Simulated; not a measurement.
**C₃H₁₀AlClO: a spread of methods and bases**

Aim: run C₃H₁₀AlClO under a spread of inputs, and see what each costs and gives.

Program: an electronic-structure code, Gaussian basis. Level of theory: the settings change from run to run. These are calculated values, not measurements.

## Step 1: The molecule

The geometry comes from an earlier relaxation with PBE0-D4 in a triple-zeta def2 set; it is a stationary point, not always the lowest conformer.

16 atoms, charge 0, spin multiplicity 1.

Atoms are counted from 1 here; the program's logs count them from 0.

Bond lengths: C1–O2 1.431 Å, C1–H7 1.088 Å, C1–H8 1.091 Å, C1–H9 1.090 Å, O2–Al3 1.986 Å, O2–H10 0.968 Å, Al3–C4 1.959 Å, Al3–C5 1.951 Å, Al3–Cl6 2.174 Å, C4–H11 1.096 Å, C4–H12 1.095 Å, C4–H13 1.095 Å, C5–H14 1.095 Å, C5–H15 1.094 Å, C5–H16 1.095 Å. Angles: O2–C1–H7 106.8°, O2–C1–H8 110.9°, O2–C1–H9 109.4°, H7–C1–H8 109.5°, H7–C1–H9 109.4°, H8–C1–H9 110.7°, C1–O2–Al3 124.6°, C1–O2–H10 111.8°, Al3–O2–H10 104.3°, O2–Al3–C4 103.5°, O2–Al3–C5 104.8°, O2–Al3–Cl6 90.0°, C4–Al3–C5 122.0°, C4–Al3–Cl6 114.2°, C5–Al3–Cl6 115.3°, Al3–C4–H11 112.8°, Al3–C4–H12 112.9°, Al3–C4–H13 110.0° and more.

## Step 2: r2SCAN0/def2-TZVPP

This run has a grid of angular degree 11, D3(BJ) dispersion, the search for lower states set to light.

in.yaml reads:

```yaml
crystal:
  periodic: [false, false, false]
  atoms:
    - {symbol: C, position_ang: [1.408990, -1.644027, 0.221536]}
    - {symbol: O, position_ang: [1.007836, -0.433298, 0.870314]}
    - {symbol: Al, position_ang: [-0.267060, 0.884617, 0.108293]}
    - {symbol: C, position_ang: [-0.204003, 0.523571, -1.815842]}
    - {symbol: C, position_ang: [-1.900684, 0.657914, 1.151037]}
    - {symbol: Cl, position_ang: [1.027640, 2.507899, 0.752884]}
    - {symbol: H, position_ang: [0.498860, -2.189037, -0.018144]}
    - {symbol: H, position_ang: [1.957167, -1.429917, -0.696837]}
    - {symbol: H, position_ang: [2.017450, -2.237000, 0.904379]}
    - {symbol: H, position_ang: [1.769329, 0.098939, 1.141055]}
    - {symbol: H, position_ang: [-0.625202, -0.452870, -2.079348]}
    - {symbol: H, position_ang: [0.809873, 0.572944, -2.225171]}
    - {symbol: H, position_ang: [-0.794739, 1.270420, -2.356741]}
    - {symbol: H, position_ang: [-2.361316, -0.321603, 0.983028]}
    - {symbol: H, position_ang: [-1.717997, 0.759342, 2.224539]}
    - {symbol: H, position_ang: [-2.649042, 1.409305, 0.879219]}
basis:
  gaussian: {orbitals: def2-TZVPP, final_grid: {core_spheres: 5, valence_spheres: 4, degree: 11}}
hamiltonian: {xc: {name: r2SCAN0}, dispersion: d3bj}
scf: {lower_state_search: light}
output: {forces: true}
```

Command:

```bash
$ dft run in.yaml --threads 4 --pin off --events-out ev --progress --plain --max-ram 11315MiB
```

Standard output:

```text
Warning: the engine holds no damping parameters fitted to this dispersion correction and functional, so the run takes those fitted to r2scan0 beside the three-body term, which d3bj leaves out (hamiltonian.dispersion, under Limitations)
Functional definition: r2SCAN0
  name "r2SCAN0"
  cite "Bursch, Neugebauer, Ehlert & Grimme, J. Chem. Phys. 156, 134105 (2022) doi:10.1063/5.0086040"
  cite "Furness, Kaplan, Ning, Perdew & Sun, J. Phys. Chem. Lett. 11, 8208 (2020) doi:10.1021/acs.jpclett.0c02405"
  cite "Furness, Kaplan, Ning, Perdew & Sun, J. Phys. Chem. Lett. 11, 9248 (2020) doi:10.1021/acs.jpclett.0c03077"
  parent r2scan
  parameter a = 0.25
  parameter k0 = 0.174
  parameter k1 = 0.065
  parameter a1 = 4.9479
  exchange = (1 - a)*r2scan_x(k0 = k0, k1 = k1, a1 = a1) + a*exact_x
  correlation = r2scan_c
1906 factors; their error is unknown
mean field evaluation 1: about -24428.6993 eV, gradient 7.7e1 eV
mean field evaluation 2: about -24427.4021 eV, gradient 7.7e1 eV
mean field evaluation 4: about -24441.3785 eV, gradient 3.7e0 eV
mean field evaluation 8: about -24441.4594 eV, gradient 1.8e-1 eV
mean field evaluation 16: about -24441.4922 eV, gradient 4.3e-4 eV
mean field -24441.49219895 eV, -898.2082712731 hartree, gradient 7.3e-5 eV, S^2 0.000000; 0 other end points of the search recorded, 0 dependent functions left out
the calculation of the forces begins
reference -24441.49220481 eV, -898.2082714884 hartree; 33, 33 occupied and 315, 315 virtual orbitals, 1906 factors
Total energy: -24441.62152916 eV, -898.2130240703 hartree
Atom 0 at     1.408990    -1.644027     0.221536 Å, force     0.083328    -0.118700    -0.087837 eV/Å
Atom 1 at     1.007836    -0.433298     0.870314 Å, force     0.075444     0.200855    -0.013322 eV/Å
Atom 2 at    -0.267060     0.884617     0.108293 Å, force     0.111576    -0.065192     0.014406 eV/Å
Atom 3 at    -0.204003     0.523571    -1.815842 Å, force     0.058210    -0.038428    -0.006434 eV/Å
Atom 4 at    -1.900684     0.657914     1.151037 Å, force     0.097782    -0.104645     0.021144 eV/Å
Atom 5 at     1.027640     2.507899     0.752884 Å, force    -0.026971    -0.035303    -0.031461 eV/Å
Atom 6 at     0.498860    -2.189037    -0.018144 Å, force     0.119098     0.048007     0.095754 eV/Å
Atom 7 at     1.957167    -1.429917    -0.696837 Å, force    -0.141950     0.002841     0.187759 eV/Å
Atom 8 at     2.017450    -2.237000     0.904379 Å, force    -0.113310     0.123000    -0.138374 eV/Å
Atom 9 at     1.769329     0.098939     1.141055 Å, force    -0.203483    -0.144389    -0.031929 eV/Å
Atom 10 at    -0.625202    -0.452870    -2.079348 Å, force    -0.004312     0.180424    -0.009571 eV/Å
Atom 11 at     0.809873     0.572944    -2.225171 Å, force    -0.169590     0.023442     0.045106 eV/Å
Atom 12 at    -0.794739     1.270420    -2.356741 Å, force     0.076643    -0.159277     0.053977 eV/Å
Atom 13 at    -2.361316    -0.321603     0.983028 Å, force     0.094901     0.201551    -0.018284 eV/Å
Atom 14 at    -1.717997     0.759342     2.224539 Å, force    -0.078354    -0.033349    -0.146658 eV/Å
Atom 15 at    -2.649042     1.409305     0.879219 Å, force     0.020989    -0.080838     0.065724 eV/Å
Dipole moment:     0.422165    -0.981707    -0.005862 e Å
```

It took 11 s on 4 threads of Arm Neoverse V2, shared host; peak memory 1.4 GiB.

Largest force 0.252 eV/Å, dipole 5.13 D.

## Step 3: PBE-QIDH/def2-mTZVPP

This run has atoms shaken by 0.15 Å, a grid of angular degree 47.

in.yaml reads:

```yaml
crystal:
  periodic: [false, false, false]
  atoms:
    - {symbol: C, position_ang: [1.290347, -1.502360, 0.346295]}
    - {symbol: O, position_ang: [0.978401, -0.518070, 0.877251]}
    - {symbol: Al, position_ang: [-0.270283, 1.174962, 0.133504]}
    - {symbol: C, position_ang: [-0.061323, 0.412595, -1.881175]}
    - {symbol: C, position_ang: [-1.964958, 0.811619, 1.017712]}
    - {symbol: Cl, position_ang: [0.901005, 2.371287, 0.717346]}
    - {symbol: H, position_ang: [0.369778, -2.247315, -0.076232]}
    - {symbol: H, position_ang: [1.753806, -1.790919, -0.576957]}
    - {symbol: H, position_ang: [2.054825, -2.258027, 0.958977]}
    - {symbol: H, position_ang: [1.804010, 0.084177, 1.250845]}
    - {symbol: H, position_ang: [-0.700695, -0.409802, -1.899243]}
    - {symbol: H, position_ang: [0.929540, 0.615954, -2.116516]}
    - {symbol: H, position_ang: [-0.717945, 1.225280, -2.438656]}
    - {symbol: H, position_ang: [-2.498301, -0.167658, 1.054346]}
    - {symbol: H, position_ang: [-1.964865, 0.660984, 2.213684]}
    - {symbol: H, position_ang: [-2.838447, 1.385986, 0.512556]}
basis:
  gaussian: {orbitals: def2-mTZVPP, final_grid: {core_spheres: 20, valence_spheres: 16, degree: 47}}
hamiltonian: {xc: {name: PBE-QIDH}}
output: {forces: true}
```

The command is unchanged.

Standard output:

```text
Functional definition: PBE-QIDH
  name "PBE-QIDH"
  cite "Brémond, Sancho-García, Pérez-Jiménez & Adamo, J. Chem. Phys. 141, 031101 (2014) doi:10.1063/1.4890314"
  cite "Perdew, Burke & Ernzerhof, Phys. Rev. Lett. 77, 3865 (1996) doi:10.1103/PhysRevLett.77.3865"
  parameter a = 3^(-1/3)
  parameter c = 1/3
  exchange = (1 - a)*pbe_x + a*exact_x
  correlation = (1 - c)*pbe_c + c*(mp2_os + mp2_ss)
1658 factors; integrals over basis functions are off by at most 1.3e-3 eV
mean field evaluation 1: about -24403.4812 eV, gradient 5.1e1 eV
mean field evaluation 2: about -24403.5216 eV, gradient 5.1e1 eV
mean field evaluation 4: about -24409.2406 eV, gradient 4.4e0 eV
mean field evaluation 8: about -24409.2846 eV, gradient 2.6e-1 eV
mean field evaluation 16: about -24409.2849 eV, gradient 1.1e-4 eV
mean field -24409.28485650 eV, -897.0246732687 hartree, gradient 5.9e-6 eV, S^2 0.000000; 0 other end points of the search recorded, 0 dependent functions left out
14 core orbitals not correlated: weight in the atoms' cores, before any rotation towards them, 1.000 or more for the frozen orbitals, at most 0.000 for the correlated occupied ones
reference -24409.28486969 eV, -897.0246737534 hartree; 19, 19 occupied and 147, 147 virtual orbitals, 1658 factors
second order -27.95239125 eV of doubles, -0.00000000 eV of singles
the calculation of the forces begins
Total energy: -24418.60233344 eV, -897.3670842306 hartree
Atom 0 at     1.290347    -1.502360     0.346295 Å, force     3.760015   -20.725666    -6.808160 eV/Å
Atom 1 at     0.978401    -0.518070     0.877251 Å, force    -1.041895    16.835375     8.074639 eV/Å
Atom 2 at    -0.270283     1.174962     0.133504 Å, force    -7.595022    -9.818267    -5.625057 eV/Å
Atom 3 at    -0.061323     0.412595    -1.881175 Å, force    -3.579517     5.428775     2.107109 eV/Å
Atom 4 at    -1.964958     0.811619     1.017712 Å, force    -2.478154    -1.327314     2.169608 eV/Å
Atom 5 at     0.901005     2.371287     0.717346 Å, force     7.781928     8.392941     4.016830 eV/Å
Atom 6 at     0.369778    -2.247315    -0.076232 Å, force     1.425038     2.005308     2.389434 eV/Å
Atom 7 at     1.753806    -1.790919    -0.576957 Å, force     1.224011     2.690822    -1.587168 eV/Å
Atom 8 at     2.054825    -2.258027     0.958977 Å, force    -2.296975     1.536020    -0.464667 eV/Å
Atom 9 at     1.804010     0.084177     1.250845 Å, force    -3.090440    -2.285319    -1.453175 eV/Å
Atom 10 at    -0.700695    -0.409802    -1.899243 Å, force     0.199925    -2.100453    -0.499270 eV/Å
Atom 11 at     0.929540     0.615954    -2.116516 Å, force     1.682486    -0.955841    -0.995640 eV/Å
Atom 12 at    -0.717945     1.225280    -2.438656 Å, force     1.457165    -1.454006     0.801691 eV/Å
Atom 13 at    -2.498301    -0.167658     1.054346 Å, force     1.044995    -0.220401    -1.502238 eV/Å
Atom 14 at    -1.964865     0.660984     2.213684 Å, force     0.031771     2.144270    -2.335634 eV/Å
Atom 15 at    -2.838447     1.385986     0.512556 Å, force     1.474669    -0.146244     1.711697 eV/Å
Dipole moment:     0.419696    -0.165577     0.288489 e Å
```

Wall time 20 s (4 threads of Arm Neoverse V2, shared host); peak memory 0.66 GiB.

Largest force 22.137 eV/Å, dipole 2.57 D.

## Step 4: PBE-QIDH/def2-TZVP

Set apart from the defaults: atoms shaken by 0.03 Å.

in.yaml reads:

```yaml
crystal:
  periodic: [false, false, false]
  atoms:
    - {symbol: C, position_ang: [1.392596, -1.610751, 0.243071]}
    - {symbol: O, position_ang: [1.048383, -0.426049, 0.842708]}
    - {symbol: Al, position_ang: [-0.280824, 0.884817, 0.083299]}
    - {symbol: C, position_ang: [-0.277573, 0.498922, -1.822493]}
    - {symbol: C, position_ang: [-1.897102, 0.673302, 1.141252]}
    - {symbol: Cl, position_ang: [1.035364, 2.503721, 0.727668]}
    - {symbol: H, position_ang: [0.508079, -2.186652, -0.009570]}
    - {symbol: H, position_ang: [1.947090, -1.440303, -0.753865]}
    - {symbol: H, position_ang: [2.029629, -2.223874, 0.935270]}
    - {symbol: H, position_ang: [1.789221, 0.130931, 1.150253]}
    - {symbol: H, position_ang: [-0.559969, -0.414004, -2.077976]}
    - {symbol: H, position_ang: [0.807719, 0.548649, -2.232267]}
    - {symbol: H, position_ang: [-0.785317, 1.275742, -2.402319]}
    - {symbol: H, position_ang: [-2.347859, -0.319897, 0.956732]}
    - {symbol: H, position_ang: [-1.715799, 0.763576, 2.258113]}
    - {symbol: H, position_ang: [-2.602476, 1.441928, 0.913282]}
basis:
  gaussian: {orbitals: def2-TZVP}
hamiltonian: {xc: {name: PBE-QIDH}}
output: {forces: true}
```

Same command.

Standard output:

```text
Functional definition: PBE-QIDH
  name "PBE-QIDH"
  cite "Brémond, Sancho-García, Pérez-Jiménez & Adamo, J. Chem. Phys. 141, 031101 (2014) doi:10.1063/1.4890314"
  cite "Perdew, Burke & Ernzerhof, Phys. Rev. Lett. 77, 3865 (1996) doi:10.1103/PhysRevLett.77.3865"
  parameter a = 3^(-1/3)
  parameter c = 1/3
  exchange = (1 - a)*pbe_x + a*exact_x
  correlation = (1 - c)*pbe_c + c*(mp2_os + mp2_ss)
1734 factors; integrals over basis functions are off by at most 1.2e-3 eV
mean field evaluation 1: about -24409.9205 eV, gradient 5.5e1 eV
mean field evaluation 2: about -24410.0938 eV, gradient 5.5e1 eV
mean field evaluation 4: about -24416.4911 eV, gradient 3.9e0 eV
mean field evaluation 8: about -24416.5321 eV, gradient 3.0e-1 eV
mean field evaluation 16: about -24416.5323 eV, gradient 7.5e-5 eV
mean field -24416.53231664 eV, -897.2910125165 hartree, gradient 5.8e-6 eV, S^2 0.000000; 0 other end points of the search recorded, 0 dependent functions left out
14 core orbitals not correlated: weight in the atoms' cores, before any rotation towards them, 1.000 or more for the frozen orbitals, at most 0.000 for the correlated occupied ones
reference -24416.53233163 eV, -897.2910130673 hartree; 19, 19 occupied and 225, 225 virtual orbitals, 1734 factors
second order -31.44437130 eV of doubles, -0.00000000 eV of singles
the calculation of the forces begins
Total energy: -24427.01378873 eV, -897.6761995112 hartree
Atom 0 at     1.392596    -1.610751     0.243071 Å, force     2.319173    -1.795247    -1.701001 eV/Å
Atom 1 at     1.048383    -0.426049     0.842708 Å, force    -0.703389     1.917136     0.748870 eV/Å
Atom 2 at    -0.280824     0.884817     0.083299 Å, force     0.302856     0.116148     0.332763 eV/Å
Atom 3 at    -0.277573     0.498922    -1.822493 Å, force     3.683445     4.248812     0.228711 eV/Å
Atom 4 at    -1.897102     0.673302     1.141252 Å, force     0.694383    -0.802672     1.552505 eV/Å
Atom 5 at     1.035364     2.503721     0.727668 Å, force    -0.128168    -0.133608    -0.097739 eV/Å
Atom 6 at     0.508079    -2.186652    -0.009570 Å, force    -0.171955     0.213065     0.256083 eV/Å
Atom 7 at     1.947090    -1.440303    -0.753865 Å, force    -0.712083    -0.249305     1.651848 eV/Å
Atom 8 at     2.029629    -2.223874     0.935270 Å, force    -0.594653     0.566340    -0.780183 eV/Å
Atom 9 at     1.789221     0.130931     1.150253 Å, force    -0.351512    -0.541425    -0.335961 eV/Å
Atom 10 at    -0.559969    -0.414004    -2.077976 Å, force    -1.832089    -4.068373    -1.220837 eV/Å
Atom 11 at     0.807719     0.548649    -2.232267 Å, force    -1.541356     0.096293     0.793987 eV/Å
Atom 12 at    -0.785317     1.275742    -2.402319 Å, force    -0.204112    -0.319845     0.100732 eV/Å
Atom 13 at    -2.347859    -0.319897     0.956732 Å, force     0.021059     0.536984     0.099650 eV/Å
Atom 14 at    -1.715799     0.763576     2.258113 Å, force    -0.108860    -0.207379    -1.318188 eV/Å
Atom 15 at    -2.602476     1.441928     0.913282 Å, force    -0.672739     0.423076    -0.311241 eV/Å
Dipole moment:     0.398702    -0.934026     0.000845 e Å
```

Wall time 22 s (4 threads of Arm Neoverse V2, shared host); peak memory 0.9 GiB.

Largest force 5.628 eV/Å, dipole 4.88 D.

## Step 5: LC-wPBE/def2-TZVPD

This run has charge +1, multiplicity 2, density fitting with cc-pVTZ-jkfit, the search for lower states set to full.

in.yaml reads:

```yaml
crystal:
  periodic: [false, false, false]
  atoms:
    - {symbol: C, position_ang: [1.408990, -1.644027, 0.221536]}
    - {symbol: O, position_ang: [1.007836, -0.433298, 0.870314]}
    - {symbol: Al, position_ang: [-0.267060, 0.884617, 0.108293]}
    - {symbol: C, position_ang: [-0.204003, 0.523571, -1.815842]}
    - {symbol: C, position_ang: [-1.900684, 0.657914, 1.151037]}
    - {symbol: Cl, position_ang: [1.027640, 2.507899, 0.752884]}
    - {symbol: H, position_ang: [0.498860, -2.189037, -0.018144]}
    - {symbol: H, position_ang: [1.957167, -1.429917, -0.696837]}
    - {symbol: H, position_ang: [2.017450, -2.237000, 0.904379]}
    - {symbol: H, position_ang: [1.769329, 0.098939, 1.141055]}
    - {symbol: H, position_ang: [-0.625202, -0.452870, -2.079348]}
    - {symbol: H, position_ang: [0.809873, 0.572944, -2.225171]}
    - {symbol: H, position_ang: [-0.794739, 1.270420, -2.356741]}
    - {symbol: H, position_ang: [-2.361316, -0.321603, 0.983028]}
    - {symbol: H, position_ang: [-1.717997, 0.759342, 2.224539]}
    - {symbol: H, position_ang: [-2.649042, 1.409305, 0.879219]}
basis:
  gaussian: {orbitals: def2-TZVPD, fitting: {mean_field: cc-pVTZ-jkfit}}
total_charge: 1
magnetization: {spin_polarized: true, initial_magnetization: 1}
hamiltonian: {xc: {name: LC-wPBE}}
scf: {lower_state_search: full}
output: {forces: true}
```

The command is unchanged.

Standard output:

```text
Functional definition: LC-wPBE
  name "LC-wPBE"
  cite "Vydrov & Scuseria, J. Chem. Phys. 125, 234109 (2006) doi:10.1063/1.2409292"
  cite "Heyd & Scuseria, J. Chem. Phys. 120, 7274 (2004) doi:10.1063/1.1668634"
  cite "Ernzerhof & Perdew, J. Chem. Phys. 109, 3313 (1998) doi:10.1063/1.476928"
  cite "Perdew, Burke & Ernzerhof, Phys. Rev. Lett. 77, 3865 (1996) doi:10.1103/PhysRevLett.77.3865"
  parent pbe
  parameter omega = 0.4/bohr
  exchange = pbe_x_sr(omega) + exact_x_lr(omega)
  correlation = pbe_c
858 factors; integrals over basis functions are off by at most 6.6e-1 eV
858 factors; integrals over basis functions are off by at most 1.0e-2 eV
mean field evaluation 1: about -24418.0818 eV, gradient 5.2e1 eV
mean field evaluation 2: about -24418.0803 eV, gradient 5.2e1 eV
mean field evaluation 4: about -24428.1393 eV, gradient 6.7e0 eV
mean field evaluation 8: about -24428.4488 eV, gradient 6.4e-1 eV
mean field evaluation 16: about -24428.4815 eV, gradient 5.8e-3 eV
mean field evaluation 32: about -24428.1925 eV, gradient 1.5e0 eV
mean field evaluation 64: about -24428.4815 eV, gradient 2.2e-3 eV
mean field evaluation 96: about -24428.4815 eV, gradient 2.8e-3 eV
mean field evaluation 128: about -24405.8810 eV, gradient 6.0e1 eV
mean field evaluation 160: about -24428.4814 eV, gradient 4.8e-2 eV
mean field evaluation 192: about -24428.4807 eV, gradient 1.0e-1 eV
mean field -24428.48154096 eV, -897.7301384108 hartree, gradient 5.9e-5 eV, S^2 0.770797; 8 other end points of the search recorded, 0 dependent functions left out
the calculation of the forces begins
reference -24428.48154097 eV, -897.7301384112 hartree; 33, 32 occupied and 297, 298 virtual orbitals, 858 factors
Total energy: -24428.48154097 eV, -897.7301384112 hartree
Atom 0 at     1.408990    -1.644027     0.221536 Å, force     0.091106    -0.559050    -0.178228 eV/Å
Atom 1 at     1.007836    -0.433298     0.870314 Å, force    -0.618824     0.730388    -0.356043 eV/Å
Atom 2 at    -0.267060     0.884617     0.108293 Å, force     2.920611     0.911383     1.354049 eV/Å
Atom 3 at    -0.204003     0.523571    -1.815842 Å, force    -0.764435    -0.501079    -2.313600 eV/Å
Atom 4 at    -1.900684     0.657914     1.151037 Å, force    -2.665936    -0.454384     0.818366 eV/Å
Atom 5 at     1.027640     2.507899     0.752884 Å, force    -0.905621    -0.722531    -0.414549 eV/Å
Atom 6 at     0.498860    -2.189037    -0.018144 Å, force     0.028249    -0.060800     0.036885 eV/Å
Atom 7 at     1.957167    -1.429917    -0.696837 Å, force     0.039046     0.010459     0.079546 eV/Å
Atom 8 at     2.017450    -2.237000     0.904379 Å, force    -0.050519     0.058201    -0.044843 eV/Å
Atom 9 at     1.769329     0.098939     1.141055 Å, force     0.149009    -0.016283     0.185453 eV/Å
Atom 10 at    -0.625202    -0.452870    -2.079348 Å, force    -0.052134     0.029583     0.469826 eV/Å
Atom 11 at     0.809873     0.572944    -2.225171 Å, force     0.234867     0.159293     0.805340 eV/Å
Atom 12 at    -0.794739     1.270420    -2.356741 Å, force    -0.090941     0.150979     0.454391 eV/Å
Atom 13 at    -2.361316    -0.321603     0.983028 Å, force     0.419911    -0.028017    -0.329083 eV/Å
Atom 14 at    -1.717997     0.759342     2.224539 Å, force     0.871178     0.129951    -0.191891 eV/Å
Atom 15 at    -2.649042     1.409305     0.879219 Å, force     0.394434     0.161908    -0.375622 eV/Å
Dipole moment:    -0.416086    -0.950458    -0.323767 e Å
```

Run time: 70 s. Hardware: 4 threads of Arm Neoverse V2, shared host; peak memory 1.6 GiB.

Largest force 3.346 eV/Å, ⟨S²⟩ 0.771.

(Continued in part 2 of 2.)
